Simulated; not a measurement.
# YbSn3 (Pm-3m): from the first guess to the electronic structure

What volume does YbSn3 (Pm-3m) take, and is it a metal or an insulator at this level? The pressure is brought towards zero step by step, and the electronic structure follows.

Program: an electronic-structure code. Level of theory: DFT PBE+U (U_eff = 6 eV on Yb 4f), scalar-relativistic, plane waves, PAW. These are calculated values, not measurements.

These runs use a low cutoff (300 eV) and a coarse mesh on purpose, to show what cheap settings give: their numbers aren't properties of the material.

**What was measured.**

From “Orientation mapping of YbSn3 single crystals based on Bragg-dip analysis using a delay-line superconducting sensor”, 2023, arxiv:2308.04812, for a bulk crystal of YbSn3: lattice constant a 4.68 Å.

The runs below are set against these values where they give the same quantity.

**1. Starting point**

The structure is cubic, space group Pm-3m (No. 221). Conventional cell: a = 4.683 Å, b = 4.683 Å, c = 4.683 Å, α = 90.00°, β = 90.00°, γ = 90.00°. Yb (site symmetry m-3m) has 12 Sn at 3.31 Å as nearest neighbours. Around Sn (site symmetry 4/mmm) lie 4 Yb at 3.31 Å and 8 Sn at 3.31 Å.

As a file:

```cif
data_structure
_symmetry_space_group_name_H-M 'P 1'
_symmetry_Int_Tables_number 1
_cell_length_a 4.6830
_cell_length_b 4.6830
_cell_length_c 4.6830
_cell_angle_alpha 90.000
_cell_angle_beta 90.000
_cell_angle_gamma 90.000
_cell_volume 102.70
loop_
_atom_site_label
_atom_site_type_symbol
_atom_site_fract_x
_atom_site_fract_y
_atom_site_fract_z
_atom_site_occupancy
Yb1 Yb 0.00000 0.00000 0.00000 1
Sn1 Sn 0.00000 0.50000 0.50000 1
Sn2 Sn 0.50000 0.00000 0.50000 1
Sn3 Sn 0.50000 0.50000 0.00000 1
```

**2. At the starting volume**

File input.yaml:

```yaml
crystal:
  lattice:
    - [4.683, 0.0, 0.0]
    - [0.0, 4.683, 0.0]
    - [0.0, 0.0, 4.683]
  atoms:
    - { symbol: Yb, position: [0.0, 0.0, 0.0] }
    - { symbol: Sn, position: [0.0, 0.5, 0.5] }
    - { symbol: Sn, position: [0.5, 0.0, 0.5] }
    - { symbol: Sn, position: [0.5, 0.5, 0.0] }
basis:
  ecutwfc: 300
  ecutrho_ratio: 4
kpoints:
  mp_grid: { grid: [4, 4, 4] }
hamiltonian:
  xc: pbe
  hubbard: { sites: [{ species: Yb, l: f, u_eff: 6.0 }] }
scf:
  occupations: { method: gaussian, width: 0.05 }
output:
  forces: true
  stress: true
  eigenvalues: true
  populations: true
  hubbard: { sites: [{ species: Yb, l: f }] }
```

Launch:

```console
$ dft run input.yaml --threads 1 --pin off --max-ram 2560MiB --backend cpu --events-out ev --progress --plain --runs-dir out
```

What it wrote (excerpt; [...] marks lines left out):

```text
Warning: basis.ecutwfc = 300 eV is below the records' recommended 420 eV, and the density's cutoff is lower with it unless basis.ecutrho_ratio is high enough to keep the records' density cutoff: compare with a run at a higher cutoff
Warning: basis.ecutrho_ratio = 4 (ecutrho = 1200 eV) is below the records' recommended 1680 eV
Warning: RAYON_NUM_THREADS=1 ignored (pool sized by the plan → 1); use --threads N
Yb: projections on atomic orbitals take those of the free atom [Kr 4d10] 4f14 5s2 5p6 5d0 6s2, of charge +0.00 (hamiltonian.pseudopotentials.projection_atoms); the dataset's partial waves leave at most 1.5e-4 of an orbital's norm unspanned inside its sphere
Sn: projections on atomic orbitals take those of the free atom [Kr] 4d10 5s2 5p2, of charge +0.00 (hamiltonian.pseudopotentials.projection_atoms); the dataset's partial waves leave at most 5.0e-6 of an orbital's norm unspanned inside its sphere
[...]
Pseudopotentials: kind: paw
Pseudopotential: Yb, paw, valence charge 24, recommended cutoff 420 eV (normal), Yb.paw
Pseudopotential: Sn, paw, valence charge 14, recommended cutoff 420 eV (normal), Sn.paw
Functional definition: PBE
[...]
Crystal: 4 atoms, lattice volume = 102.700 Å³
Basis set: ecut = 300 eV, 1213 PW (Γ), exchange–correlation on 54×54×54 points (8 copies of the dense FFT grid, shifted against one another)
Bands: 40, of which v1, the nominal top of the filled ones, is band 33 counted from 1 (32 counted from 0)
Symmetry: 48 space group operations
Space group: Pm-3m (ITA 221), of the structure as read, at distance tolerance 4.7e-5 Å
k-points: 10 of 64
[...]
SCF iter   1: F=—  HF=-31868.856063 eV  |F-HF|=—  |Δ(HF+E_count)|=         —  Δρ=2.96e-2  dr2=1.18e0  ethr=1.78e-3  ⟨swp⟩=1.0  Hψ=2020  notcnv=0
[...]
SCF iter  10: F=-31868.616196 eV  HF=-31868.616196 eV  |F-HF|=1.16e-8  |Δ(HF+E_count)|=   1.96e-8  Δρ=2.98e-6  dr2=1.46e-8  ethr=1.52e-10  ⟨swp⟩=9.2  Hψ=1514  notcnv=0
[...]
SCF converged after 10 iterations
Free energy (F): -31868.616196 eV
[...]
E sigma→0 (E₀):  -31868.612115 eV
Entropy (-TS):   -0.008162 eV (-2.041 meV/atom)
Fermi energy:    12.638909 eV
[...]
--- Forces (eV/Å), atoms counted from 1 ---
  atom   1  Yb     0.00000000    -0.00000000     0.00000000
  atom   2  Sn     0.00000000     0.00000000    -0.00000000
  atom   3  Sn     0.00000000    -0.00000000    -0.00000000
  atom   4  Sn     0.00000000     0.00000000    -0.00000000
[...]
--- Stress (GPa, compression-positive) ---
        2.202031      -0.000000       0.000000
        0.000000       2.202031       0.000000
        0.000000       0.000000       2.202031
  P = ⅓ Tr σ = 2.2020 GPa (22.020 kbar)
--- Band table (eV; the first three rows and the last of 10) ---
[...]
Occupation matrices written to <dir>
--- Löwdin populations: 4 sites ---
  site symbol       q [e]
     0     Yb     24.4476
     1     Sn     13.8146
     2     Sn     13.8146
     3     Sn     13.8146
  spilling = 0.001648 (of n_electrons = 66.000000)
--- Occupation matrices: 1 shell (run DFT+U table (all-electron-ortho-atomic); ε = 4.42e-4) ---
  Yb0 f_4F: site group Oh (m-3m)
  Yb0 f_4F -      Tr n = 6.9636  λ = 0.992 0.992 0.992 0.997 0.997 0.997 0.997  [3× z(x2-y2) 0.33 (T2u 1.00) T2u(1.00) | 4× z3 0.25 (T1u 0.75) T1u(0.75)]
  Tr n, λ and their labels are of the run-group-symmetrised matrices; stabiliser: 96 of 96 elements of G0×{1,Θ} (closed), max defect 5.3e-15 at τ = 9.4e-5
```

Run time: 4.2 s. Hardware: 1 thread of Intel Xeon Platinum 8375C at 2.90GHz (Ice Lake), shared host; peak memory 0.39 GiB.

In short: volume 25.675 Å³/atom, pressure 2.20 GPa, no gap.

**3. Stepping to 26.052 Å³/atom**

Changes to input.yaml since step 2:

```diff
@@ -2,5 +2,5 @@
   lattice:
-    - [4.683, 0.0, 0.0]
-    - [0.0, 4.683, 0.0]
-    - [0.0, 0.0, 4.683]
+    - [4.7058045703, 0.0, 0.0]
+    - [0.0, 4.7058045703, 0.0]
+    - [0.0, 0.0, 4.7058045703]
   atoms:
```

Launch:

```console
$ dft run input.yaml --threads 1 --pin off --max-ram 2560MiB --backend cpu --events-out ev --progress --plain --runs-dir out
```

What it wrote (excerpt; [...] marks lines left out):

```text
Warning: basis.ecutwfc = 300 eV is below the records' recommended 420 eV, and the density's cutoff is lower with it unless basis.ecutrho_ratio is high enough to keep the records' density cutoff: compare with a run at a higher cutoff
Warning: basis.ecutrho_ratio = 4 (ecutrho = 1200 eV) is below the records' recommended 1680 eV
Warning: RAYON_NUM_THREADS=1 ignored (pool sized by the plan → 1); use --threads N
Yb: projections on atomic orbitals take those of the free atom [Kr 4d10] 4f14 5s2 5p6 5d0 6s2, of charge +0.00 (hamiltonian.pseudopotentials.projection_atoms); the dataset's partial waves leave at most 1.5e-4 of an orbital's norm unspanned inside its sphere
Sn: projections on atomic orbitals take those of the free atom [Kr] 4d10 5s2 5p2, of charge +0.00 (hamiltonian.pseudopotentials.projection_atoms); the dataset's partial waves leave at most 5.0e-6 of an orbital's norm unspanned inside its sphere
[...]
[... 2 set-up lines as earlier in the session ...]
[...]
Fermi energy:    12.414879 eV
[...]
--- Forces (eV/Å), atoms counted from 1 ---
  atom   1  Yb     0.00000000     0.00000000     0.00000000
  atom   2  Sn     0.00000000     0.00000000     0.00000000
  atom   3  Sn     0.00000000    -0.00000000     0.00000000
  atom   4  Sn     0.00000000    -0.00000000    -0.00000000
[...]
--- Stress (GPa, compression-positive) ---
        1.416581       0.000000       0.000000
        0.000000       1.416581       0.000000
        0.000000       0.000000       1.416581
  P = ⅓ Tr σ = 1.4166 GPa (14.166 kbar)
--- Band table (eV; the first three rows and the last of 10) ---
[...]
Occupation matrices written to <dir>
--- Löwdin populations: 4 sites ---
  site symbol       q [e]
     0     Yb     24.4207
     1     Sn     13.8238
     2     Sn     13.8238
     3     Sn     13.8238
  spilling = 0.001634 (of n_electrons = 66.000000)
--- Occupation matrices: 1 shell (run DFT+U table (all-electron-ortho-atomic); ε = 3.32e-4) ---
  Yb0 f_4F: site group Oh (m-3m)
  Yb0 f_4F -      Tr n = 6.9649  λ = 0.992 0.992 0.992 0.997 0.997 0.997 0.997  [3× z(x2-y2) 0.33 (T2u 1.00) T2u(1.00) | 4× z3 0.25 (T1u 0.75) T1u(0.75)]
  Tr n, λ and their labels are of the run-group-symmetrised matrices; stabiliser: 96 of 96 elements of G0×{1,Θ} (closed), max defect 5.5e-15 at τ = 7.1e-5
```

Run time: 3 s. Hardware: 1 thread of Intel Xeon Platinum 8375C at 2.90GHz (Ice Lake), shared host; peak memory 0.42 GiB.

This gives: volume 26.052 Å³/atom, pressure 1.42 GPa, no gap.

**4. Next volume: 26.818 Å³/atom**

Changes to input.yaml since step 3:

```diff
@@ -2,5 +2,5 @@
   lattice:
-    - [4.7058045703, 0.0, 0.0]
-    - [0.0, 4.7058045703, 0.0]
-    - [0.0, 0.0, 4.7058045703]
+    - [4.7514735898, 0.0, 0.0]
+    - [0.0, 4.7514735898, 0.0]
+    - [0.0, 0.0, 4.7514735898]
   atoms:
```

Launch:

```console
$ dft run input.yaml --threads 1 --pin off --max-ram 2560MiB --backend cpu --events-out ev --progress --plain --runs-dir out
```

What it wrote (excerpt; [...] marks lines left out):

```text
Warning: basis.ecutwfc = 300 eV is below the records' recommended 420 eV, and the density's cutoff is lower with it unless basis.ecutrho_ratio is high enough to keep the records' density cutoff: compare with a run at a higher cutoff
Warning: basis.ecutrho_ratio = 4 (ecutrho = 1200 eV) is below the records' recommended 1680 eV
Warning: RAYON_NUM_THREADS=1 ignored (pool sized by the plan → 1); use --threads N
Yb: projections on atomic orbitals take those of the free atom [Kr 4d10] 4f14 5s2 5p6 5d0 6s2, of charge +0.00 (hamiltonian.pseudopotentials.projection_atoms); the dataset's partial waves leave at most 1.5e-4 of an orbital's norm unspanned inside its sphere
Sn: projections on atomic orbitals take those of the free atom [Kr] 4d10 5s2 5p2, of charge +0.00 (hamiltonian.pseudopotentials.projection_atoms); the dataset's partial waves leave at most 5.0e-6 of an orbital's norm unspanned inside its sphere
[...]
[... 2 set-up lines as earlier in the session ...]
[...]
Fermi energy:    11.963998 eV
[...]
--- Forces (eV/Å), atoms counted from 1 ---
  atom   1  Yb    -0.00000000     0.00000000    -0.00000000
  atom   2  Sn     0.00000000    -0.00000000    -0.00000000
  atom   3  Sn     0.00000000    -0.00000000     0.00000000
  atom   4  Sn     0.00000000    -0.00000000     0.00000000
[...]
--- Stress (GPa, compression-positive) ---
        0.389942       0.000000       0.000000
        0.000000       0.389942       0.000000
        0.000000       0.000000       0.389942
  P = ⅓ Tr σ = 0.3899 GPa (3.899 kbar)
--- Band table (eV; the first three rows and the last of 10) ---
[...]
Occupation matrices written to <dir>
--- Löwdin populations: 4 sites ---
  site symbol       q [e]
     0     Yb     24.3697
     1     Sn     13.8415
     2     Sn     13.8415
     3     Sn     13.8415
  spilling = 0.001603 (of n_electrons = 66.000000)
--- Occupation matrices: 1 shell (run DFT+U table (all-electron-ortho-atomic); ε = 2.99e-4) ---
  Yb0 f_4F: site group Oh (m-3m)
  Yb0 f_4F -      Tr n = 6.9668  λ = 0.992 0.992 0.992 0.997 0.997 0.997 0.997  [3× z(x2-y2) 0.33 (T2u 1.00) T2u(1.00) | 4× z3 0.25 (T1u 0.75) T1u(0.75)]
  Tr n, λ and their labels are of the run-group-symmetrised matrices; stabiliser: 96 of 96 elements of G0×{1,Θ} (closed), max defect 5.4e-15 at τ = 6.3e-5
```

Wall time 3 s (1 thread of Intel Xeon Platinum 8375C at 2.90GHz (Ice Lake), shared host); peak memory 0.42 GiB.

In short: volume 26.818 Å³/atom, pressure 0.39 GPa, no gap.

**5. Volume 27.144 Å³/atom**

Changes to input.yaml since step 4:

```diff
@@ -2,5 +2,5 @@
   lattice:
-    - [4.7514735898, 0.0, 0.0]
-    - [0.0, 4.7514735898, 0.0]
-    - [0.0, 0.0, 4.7514735898]
+    - [4.7706400665, 0.0, 0.0]
+    - [0.0, 4.7706400665, 0.0]
+    - [0.0, 0.0, 4.7706400665]
   atoms:
```

Launch:

```console
$ dft run input.yaml --threads 1 --pin off --max-ram 2560MiB --backend cpu --events-out ev --progress --plain --runs-dir out
```

What it wrote (excerpt; [...] marks lines left out):

```text
Warning: basis.ecutwfc = 300 eV is below the records' recommended 420 eV, and the density's cutoff is lower with it unless basis.ecutrho_ratio is high enough to keep the records' density cutoff: compare with a run at a higher cutoff
Warning: basis.ecutrho_ratio = 4 (ecutrho = 1200 eV) is below the records' recommended 1680 eV
Warning: RAYON_NUM_THREADS=1 ignored (pool sized by the plan → 1); use --threads N
Yb: projections on atomic orbitals take those of the free atom [Kr 4d10] 4f14 5s2 5p6 5d0 6s2, of charge +0.00 (hamiltonian.pseudopotentials.projection_atoms); the dataset's partial waves leave at most 1.5e-4 of an orbital's norm unspanned inside its sphere
Sn: projections on atomic orbitals take those of the free atom [Kr] 4d10 5s2 5p2, of charge +0.00 (hamiltonian.pseudopotentials.projection_atoms); the dataset's partial waves leave at most 5.0e-6 of an orbital's norm unspanned inside its sphere
[...]
[... 2 set-up lines as earlier in the session ...]
[...]
Fermi energy:    11.778660 eV
[...]
--- Forces (eV/Å), atoms counted from 1 ---
  atom   1  Yb     0.00000000    -0.00000000     0.00000000
  atom   2  Sn     0.00000000     0.00000000    -0.00000000
  atom   3  Sn    -0.00000000    -0.00000000     0.00000000
  atom   4  Sn     0.00000000    -0.00000000    -0.00000000
[...]
--- Stress (GPa, compression-positive) ---
       -0.008513       0.000000       0.000000
        0.000000      -0.008513       0.000000
        0.000000       0.000000      -0.008513
  P = ⅓ Tr σ = -0.0085 GPa (-0.085 kbar)
--- Band table (eV; the first three rows and the last of 10) ---
[...]
Occupation matrices written to <dir>
--- Löwdin populations: 4 sites ---
  site symbol       q [e]
     0     Yb     24.3496
     1     Sn     13.8485
     2     Sn     13.8485
     3     Sn     13.8485
  spilling = 0.001589 (of n_electrons = 66.000000)
--- Occupation matrices: 1 shell (run DFT+U table (all-electron-ortho-atomic); ε = 1.74e-3) ---
  Yb0 f_4F: site group Oh (m-3m)
  Yb0 f_4F -      Tr n = 6.9674  λ = 0.992 0.992 0.992 0.997 0.998 0.998 0.998  [3× z(x2-y2) 0.33 (T2u 1.00) T2u(1.00) | 4× z3 0.25 (T1u 0.75) T1u(0.75)]
  Tr n, λ and their labels are of the run-group-symmetrised matrices; stabiliser: 96 of 96 elements of G0×{1,Θ} (closed), max defect 5.8e-15 at τ = 3.7e-4
```

It took 3 s on 1 thread of Intel Xeon Platinum 8375C at 2.90GHz (Ice Lake), shared host; peak memory 0.43 GiB.

This gives: volume 27.144 Å³/atom, pressure -0.01 GPa, a metal on this mesh.

**6. Pressure against volume so far**

| step | level | mesh | relaxed | volume (Å³/atom) | pressure (GPa) |
| --- | --- | --- | --- | --- | --- |
| 2 | PBE+U | 4×4×4 | nothing | 25.675 | 2.20 |
| 3 | PBE+U | 4×4×4 | nothing | 26.052 | 1.42 |
| 4 | PBE+U | 4×4×4 | nothing | 26.818 | 0.39 |
| 5 | PBE+U | 4×4×4 | nothing | 27.144 | -0.01 |

The cell before and after:

| cell as typed | before | after | change |
| --- | --- | --- | --- |
| a (Å) | 4.683 | 4.771 | +1.9 % |
| b (Å) | 4.683 | 4.771 | +1.9 % |
| c (Å) | 4.683 | 4.771 | +1.9 % |
| volume (Å³/atom) | 25.675 | 27.144 | +5.7 % |
| shortest distance (Å) | 3.311 | 3.373 | +1.9 % |
| space group | Pm-3m | Pm-3m | same |

(Part 1 of 2 ends here.)
